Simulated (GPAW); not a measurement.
The system is As2S.

```
As S
1.0
    -3.50648    3.50648    2.48592
     3.50648   -3.50648    2.48592
     3.50648    3.50648   -2.48592
As S
4 2
Direct
  0.87500 0.12500 0.25000
  0.87500 0.62500 0.75000
  0.37500 0.12500 0.25000
  0.87500 0.12500 0.75000
  0.25000 0.75000 0.50000
  0.50000 0.50000 0.00000
```

The cell comes from a database or a generator and needn't be the stable form of this composition.

- Program: GPAW 26.7.0
- Task: relaxation of cell and atoms
- Functional: PBEsol
- Dispersion: D3(BJ)+ATM
- Potentials or basis: PAW data sets generated in the run's folder for this functional
- Cutoff: 600 eV
- Basis: pw
- k mesh: 5 × 5 × 5
- Occupations: fermi-dirac, width 0.05 eV
- Spin: no spin polarisation

At the start: pressure -5.4 GPa; volume 20.38 Å³/atom.

Problem. How do energy, volume and symmetry change on relaxing?

Solution. Over 8 steps the energy falls by 24.6 meV/atom and the volume is 19.02 Å³/atom (-6.7 %); space group I4_1/amd (No. 141, to 0.05 Å).

Step by step:
| step | energy change (eV) | largest force (eV/Å) | pressure (GPa) | volume (Å³) |
| --- | --- | --- | --- | --- |
| 1 | 0.0000 | 0.0000 | -5.43 | 122.26 |
| 2 | -0.0196 | 0.0000 | -5.09 | 121.66 |
| 3 | -0.1406 | 0.0001 | 0.51 | 113.71 |
| 4 | -0.1419 | 0.0001 | 0.00 | 114.32 |
| 5 | -0.1422 | 0.0001 | -0.04 | 114.37 |
| 6 | -0.1465 | 0.0002 | -0.35 | 114.58 |
| 7 | -0.1473 | 0.0002 | -0.20 | 114.34 |
| 8 | -0.1475 | 0.0002 | -0.03 | 114.11 |

Final structure:
```xyz
6
Lattice="-3.4052 3.4052 2.4603 3.4052 -3.4052 2.4603 3.4052 3.4052 -2.4603" Properties=species:S:1:pos:R:3 pbc="T T T"
As   -1.7026    3.4052    1.8452
As    1.7026    3.4052    1.8452
As    0.0000    1.7026    0.6151
As    0.0000    5.1078    0.6151
S     3.4052    0.0000    1.2302
S     0.0000    0.0000    2.4603
```

Caveat: the real-space grid changes only in steps as the cell moves; pairwise dispersion overbinds metals, which lowers pressure and volume.

The GPAW run behind this (6 atoms in its input) took 4.8 min on one thread of Arm Neoverse V1. The host was shared with other jobs, which can slow a run.
